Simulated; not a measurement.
# C₅H₈O₂: single points with varied inputs

How do the results and run time of C₅H₈O₂ respond when the settings are drawn wide?

Program: an electronic-structure code, Gaussian basis. Level of theory: the settings change from run to run. These are calculated values, not measurements.

### Step 1. The geometry

The geometry comes from an earlier relaxation with PBE0-D4 in a triple-zeta def2 set; it is a stationary point, not always the lowest conformer.

SMILES `CC1CCC(=O)O1`, 15 atoms, charge 0, spin multiplicity 1.

Atoms are counted from 1 here; the program's logs count them from 0.

Bond lengths: C1–C2 1.512 Å, C1–H8 1.091 Å, C1–H9 1.092 Å, C1–H10 1.093 Å, C2–C3 1.532 Å, C2–O7 1.437 Å, C2–H11 1.092 Å, C3–C4 1.518 Å, C3–H12 1.092 Å, C3–H13 1.090 Å, C4–C5 1.513 Å, C4–H14 1.089 Å, C4–H15 1.094 Å, C5–O6 1.193 Å, C5–O7 1.350 Å. Angles: C2–C1–H8 110.5°, C2–C1–H9 110.1°, C2–C1–H10 111.1°, H8–C1–H9 108.5°, H8–C1–H10 108.2°, H9–C1–H10 108.3°, C1–C2–C3 114.1°, C1–C2–O7 109.6°, C1–C2–H11 110.0°, C3–C2–O7 104.9°, C3–C2–H11 111.8°, O7–C2–H11 106.0°, C2–C3–C4 102.6°, C2–C3–H12 110.1°, C2–C3–H13 111.8°, C4–C3–H12 110.3°, C4–C3–H13 113.9°, H12–C3–H13 108.0° and more.

As a file:

```mol
C5H8O2
  3D, bonds by distance, orders not assigned

 15 15  0  0  0  0  0  0  0  0999 V2000
    0.5667   -1.7191    0.0352 C   0  0
    0.8953   -0.2509   -0.1110 C   0  0
   -0.0756    0.5209   -1.0099 C   0  0
   -1.0988    1.0462   -0.0188 C   0  0
   -0.3334    1.1126    1.2848 C   0  0
   -0.6320    1.6832    2.2889 O   0  0
    0.8032    0.3931    1.1705 O   0  0
    1.2019   -2.1790    0.7935 H   0  0
    0.7287   -2.2367   -0.9131 H   0  0
   -0.4762   -1.8615    0.3307 H   0  0
    1.9309   -0.1302   -0.4354 H   0  0
    0.4421    1.3503   -1.4960 H   0  0
   -0.4991   -0.1142   -1.7883 H   0  0
   -1.5142    2.0238   -0.2574 H   0  0
   -1.9395    0.3617    0.1261 H   0  0
  1  2  8  0
  2  3  8  0
  3  4  8  0
  4  5  8  0
  5  6  8  0
  5  7  8  0
  1  8  8  0
  1  9  8  0
  1 10  8  0
  2 11  8  0
  3 12  8  0
  3 13  8  0
  4 14  8  0
  4 15  8  0
  2  7  8  0
M  END
```

### Step 2. B3LYP/def2-mTZVPP

Options: multiplicity 3, atoms shaken by 0.08 Å.

The input, in.yaml:

```yaml
crystal:
  periodic: [false, false, false]
  atoms:
    - {symbol: C, position_ang: [0.595864, -1.736595, -0.029141]}
    - {symbol: C, position_ang: [0.998522, -0.234907, -0.287245]}
    - {symbol: C, position_ang: [-0.233925, 0.574037, -1.140942]}
    - {symbol: C, position_ang: [-1.146396, 0.968282, 0.028146]}
    - {symbol: C, position_ang: [-0.379094, 1.225514, 1.196574]}
    - {symbol: O, position_ang: [-0.819466, 1.638633, 2.269823]}
    - {symbol: O, position_ang: [0.667420, 0.265657, 1.226898]}
    - {symbol: H, position_ang: [1.207926, -2.144714, 0.716878]}
    - {symbol: H, position_ang: [0.720187, -2.233398, -0.902845]}
    - {symbol: H, position_ang: [-0.508079, -1.641388, 0.396619]}
    - {symbol: H, position_ang: [1.906782, -0.128580, -0.444761]}
    - {symbol: H, position_ang: [0.510001, 1.468267, -1.450475]}
    - {symbol: H, position_ang: [-0.563829, -0.097344, -1.782483]}
    - {symbol: H, position_ang: [-1.428027, 1.998362, -0.287862]}
    - {symbol: H, position_ang: [-1.941948, 0.372191, 0.009675]}
basis:
  gaussian: {orbitals: def2-mTZVPP}
magnetization: {spin_polarized: true, initial_magnetization: 2}
hamiltonian: {xc: {name: B3LYP}}
```

The run is started by

```sh
dft run in.yaml --threads 4 --pin off --events-out ev --progress --plain --max-ram 11315MiB
```

Standard output:

```text
Functional definition: B3LYP
  name "B3LYP"
  cite "Stephens, Devlin, Chabalowski & Frisch, J. Phys. Chem. 98, 11623 (1994) doi:10.1021/j100096a001"
  cite "Becke, Phys. Rev. A 38, 3098 (1988) doi:10.1103/PhysRevA.38.3098"
  cite "Lee, Yang & Parr, Phys. Rev. B 37, 785 (1988) doi:10.1103/PhysRevB.37.785"
  cite "Vosko, Wilk & Nusair, Can. J. Phys. 58, 1200 (1980) doi:10.1139/p80-159"
  parameter a0 = 0.2
  parameter ax = 0.72
  parameter ac = 0.81
  exchange = (1 - a0 - ax)*slater_x + ax*b88_x + a0*exact_x
  correlation = (1 - ac)*vwn_rpa_c + ac*lyp_c
1686 factors; their error is unknown
mean field evaluation 1: about -9392.6698 eV, gradient 5.3e1 eV
mean field evaluation 2: about -9351.3181 eV, gradient 1.0e2 eV
mean field evaluation 4: about -9404.7491 eV, gradient 1.1e1 eV
mean field evaluation 8: about -9405.4248 eV, gradient 2.1e0 eV
mean field evaluation 16: about -9405.5327 eV, gradient 3.4e-1 eV
mean field -9405.51645522 eV, -345.6463544412 hartree, gradient 2.0e-5 eV, S^2 2.006276; 2 other end points of the search recorded, 0 dependent functions left out
reference -9405.51672446 eV, -345.6463643358 hartree; 28, 26 occupied and 155, 157 virtual orbitals, 1686 factors
Total energy: -9405.51672446 eV, -345.6463643358 hartree
```

Wall time 15 s (4 threads of Arm Neoverse V1, shared host); peak memory 0.94 GiB.

⟨S²⟩ 2.006.

### Step 3. LC-wPBE/ANO-RCC-VTZP

The input, in.yaml:

```yaml
crystal:
  periodic: [false, false, false]
  atoms:
    - {symbol: C, position_ang: [0.566664, -1.719071, 0.035233]}
    - {symbol: C, position_ang: [0.895292, -0.250937, -0.110959]}
    - {symbol: C, position_ang: [-0.075638, 0.520918, -1.009932]}
    - {symbol: C, position_ang: [-1.098807, 1.046173, -0.018764]}
    - {symbol: C, position_ang: [-0.333375, 1.112618, 1.284819]}
    - {symbol: O, position_ang: [-0.631970, 1.683238, 2.288885]}
    - {symbol: O, position_ang: [0.803188, 0.393084, 1.170490]}
    - {symbol: H, position_ang: [1.201915, -2.179037, 0.793530]}
    - {symbol: H, position_ang: [0.728676, -2.236718, -0.913075]}
    - {symbol: H, position_ang: [-0.476150, -1.861542, 0.330731]}
    - {symbol: H, position_ang: [1.930876, -0.130238, -0.435364]}
    - {symbol: H, position_ang: [0.442098, 1.350274, -1.495988]}
    - {symbol: H, position_ang: [-0.499101, -0.114197, -1.788339]}
    - {symbol: H, position_ang: [-1.514193, 2.023773, -0.257373]}
    - {symbol: H, position_ang: [-1.939474, 0.361672, 0.126106]}
basis:
  gaussian: {orbitals: ANO-RCC-VTZP}
hamiltonian: {xc: {name: LC-wPBE}}
```

Launched as before.

Standard output, cut to the lines that bear on the results:

```text
Functional definition: LC-wPBE
  name "LC-wPBE"
  cite "Vydrov & Scuseria, J. Chem. Phys. 125, 234109 (2006) doi:10.1063/1.2409292"
  cite "Heyd & Scuseria, J. Chem. Phys. 120, 7274 (2004) doi:10.1063/1.1668634"
  cite "Ernzerhof & Perdew, J. Chem. Phys. 109, 3313 (1998) doi:10.1063/1.476928"
  cite "Perdew, Burke & Ernzerhof, Phys. Rev. Lett. 77, 3865 (1996) doi:10.1103/PhysRevLett.77.3865"
  parent pbe
[...]
1943 factors; their error is unknown
760 factors; integrals over basis functions are off by at most 1.3e-5 eV
[...]
mean field -9413.41127273 eV, -345.9364836334 hartree, gradient 3.8e-5 eV, S^2 0.000000; 0 other end points of the search recorded, 0 dependent functions left out
reference -9413.41127274 eV, -345.9364836338 hartree; 27, 27 occupied and 295, 295 virtual orbitals, 1943 factors
Total energy: -9413.41127274 eV, -345.9364836338 hartree
Relativity: scalar
```

Run time: 14 s. Hardware: 4 threads of Arm Neoverse V1, shared host; peak memory 1.3 GiB.

### Step 4. B97M-V/def2-TZVPP

This run has multiplicity 3, atoms shaken by 0.03 Å, finite nuclei, the search for lower states set to off.

The input, in.yaml:

```yaml
crystal:
  periodic: [false, false, false]
  atoms:
    - {symbol: C, position_ang: [0.532386, -1.746005, 0.008398]}
    - {symbol: C, position_ang: [0.907284, -0.254960, -0.152085]}
    - {symbol: C, position_ang: [-0.042920, 0.472754, -1.050387]}
    - {symbol: C, position_ang: [-1.077317, 1.033822, -0.002252]}
    - {symbol: C, position_ang: [-0.362246, 1.088887, 1.252812]}
    - {symbol: O, position_ang: [-0.618749, 1.628256, 2.304393]}
    - {symbol: O, position_ang: [0.805274, 0.449055, 1.209382]}
    - {symbol: H, position_ang: [1.241888, -2.156455, 0.843795]}
    - {symbol: H, position_ang: [0.707381, -2.259891, -0.902550]}
    - {symbol: H, position_ang: [-0.477674, -1.810823, 0.335415]}
    - {symbol: H, position_ang: [1.965270, -0.169533, -0.417230]}
    - {symbol: H, position_ang: [0.456095, 1.309899, -1.469087]}
    - {symbol: H, position_ang: [-0.499852, -0.143864, -1.778072]}
    - {symbol: H, position_ang: [-1.498080, 2.030520, -0.249889]}
    - {symbol: H, position_ang: [-1.931304, 0.300192, 0.153324]}
basis:
  gaussian: {orbitals: def2-TZVPP, nuclear_model: gaussian}
magnetization: {spin_polarized: true, initial_magnetization: 2}
hamiltonian: {xc: {name: B97M-V}}
scf: {lower_state_search: off}
```

Launched as before.

Standard output, cut to the lines that bear on the results:

```text
Functional definition: B97M-V
  name "B97M-V"
  cite "Mardirossian & Head-Gordon, J. Chem. Phys. 142, 074111 (2015) doi:10.1063/1.4907719"
  cite "Becke, J. Chem. Phys. 107, 8554 (1997) doi:10.1063/1.475007"
  cite "Vydrov & Van Voorhis, J. Chem. Phys. 133, 244103 (2010) doi:10.1063/1.3521275"
  # Of w^i u^j: cxij and so on, Table III.
[...]
  gx(w, u) = cx00 + cx01*u + cx02*u^2 + (cx10 + cx11*u)*w
  gss(w, u) = css00 + css02*u^2 + css10*w + (css32*w^3 + css42*w^4)*u^2
  gos(w, u) = cos00 + cos01*u + cos03*u^3 + cos10*w + cos32*w^3*u^2
[...]
      + integral(e_c_pw_mod_opposite_spin*gos(b97_w_opposite, b97_u_opposite)) + vv10(b, c)
[...]
1674 factors; their error is unknown
[...]
mean field -9407.14663131 eV, -345.7062623078 hartree, gradient 6.6e-6 eV, S^2 2.007264; 0 other end points of the search recorded, 0 dependent functions left out
reference -9407.14669491 eV, -345.7062646448 hartree; 28, 26 occupied and 301, 303 virtual orbitals, 1674 factors
Total energy: -9407.14669491 eV, -345.7062646448 hartree
Checks for a lower state left out: stability, starts, cluster_reference, orbital_swaps, neighbouring_geometries, increment
```

Run time: 19 s. Hardware: 4 threads of Arm Neoverse V1, shared host; peak memory 0.64 GiB.

⟨S²⟩ 2.007.

### Step 5. RPBE/ANO-RCC-VTZP

This run has a point charge of 1.00 e beside it, high accuracy.

The input, in.yaml:

```yaml
crystal:
  periodic: [false, false, false]
  atoms:
    - {symbol: C, position_ang: [0.566664, -1.719071, 0.035233]}
    - {symbol: C, position_ang: [0.895292, -0.250937, -0.110959]}
    - {symbol: C, position_ang: [-0.075638, 0.520918, -1.009932]}
    - {symbol: C, position_ang: [-1.098807, 1.046173, -0.018764]}
    - {symbol: C, position_ang: [-0.333375, 1.112618, 1.284819]}
    - {symbol: O, position_ang: [-0.631970, 1.683238, 2.288885]}
    - {symbol: O, position_ang: [0.803188, 0.393084, 1.170490]}
    - {symbol: H, position_ang: [1.201915, -2.179037, 0.793530]}
    - {symbol: H, position_ang: [0.728676, -2.236718, -0.913075]}
    - {symbol: H, position_ang: [-0.476150, -1.861542, 0.330731]}
    - {symbol: H, position_ang: [1.930876, -0.130238, -0.435364]}
    - {symbol: H, position_ang: [0.442098, 1.350274, -1.495988]}
    - {symbol: H, position_ang: [-0.499101, -0.114197, -1.788339]}
    - {symbol: H, position_ang: [-1.514193, 2.023773, -0.257373]}
    - {symbol: H, position_ang: [-1.939474, 0.361672, 0.126106]}
basis:
  gaussian: {orbitals: ANO-RCC-VTZP, point_charges: [{charge: 1.00, position_ang: [5.201, 0.928, -0.107]}]}
hamiltonian: {xc: {name: RPBE}}
accuracy: high
output: {forces: true}
```

The command is unchanged.

Standard output, cut to the lines that bear on the results:

```text
Functional definition: RPBE
  name "RPBE"
  cite "Hammer, Hansen & Nørskov, Phys. Rev. B 59, 7413 (1999) doi:10.1103/PhysRevB.59.7413"
  cite "Perdew, Burke & Ernzerhof, Phys. Rev. Lett. 77, 3865 (1996) doi:10.1103/PhysRevLett.77.3865"
[...]
6245 factors; integrals over basis functions are off by at most 3.0e-9 eV
[...]
mean field -9419.20075445 eV, -346.1492431625 hartree, gradient 4.9e-8 eV, S^2 0.000000; 0 other end points of the search recorded, 0 dependent functions left out
[...]
reference -9419.20076170 eV, -346.1492434288 hartree; 27, 27 occupied and 295, 295 virtual orbitals, 6245 factors
Total energy: -9419.20076170 eV, -346.1492434288 hartree
Relativity: scalar
Atom 0 at     0.566664    -1.719071     0.035233 Å, force     0.074814    -0.308592    -0.022656 eV/Å
Atom 1 at     0.895292    -0.250937    -0.110959 Å, force    -0.247979    -0.236236    -0.231103 eV/Å
[...]
Atom 5 at    -0.631970     1.683238     2.288885 Å, force    -0.220229     0.640873     1.191071 eV/Å
Atom 6 at     0.803188     0.393084     1.170490 Å, force     1.427030    -0.355073     0.595572 eV/Å
Atom 7 at     1.201915    -2.179037     0.793530 Å, force     0.109945    -0.163284     0.185631 eV/Å
Atom 8 at     0.728676    -2.236718    -0.913075 Å, force     0.010195    -0.151555    -0.201610 eV/Å
Atom 9 at    -0.476150    -1.861542     0.330731 Å, force    -0.161583    -0.041874     0.049066 eV/Å
Atom 10 at     1.930876    -0.130238    -0.435364 Å, force     0.481666     0.031948    -0.185381 eV/Å
Atom 11 at     0.442098     1.350274    -1.495988 Å, force     0.086204     0.216873    -0.164729 eV/Å
Atom 12 at    -0.499101    -0.114197    -1.788339 Å, force    -0.069658    -0.105889    -0.193819 eV/Å
Atom 13 at    -1.514193     2.023773    -0.257373 Å, force    -0.109679     0.192182    -0.070143 eV/Å
Atom 14 at    -1.939474     0.361672     0.126106 Å, force    -0.203739    -0.114817     0.000016 eV/Å
Dipole moment:    -0.307332    -0.417247    -0.823796 e Å
```

Wall time 5.6 min (4 threads of Arm Neoverse V1, shared host); peak memory 4.4 GiB.

Largest force 1.587 eV/Å, dipole 4.67 D.

(Part 1 of 2 ends here.)
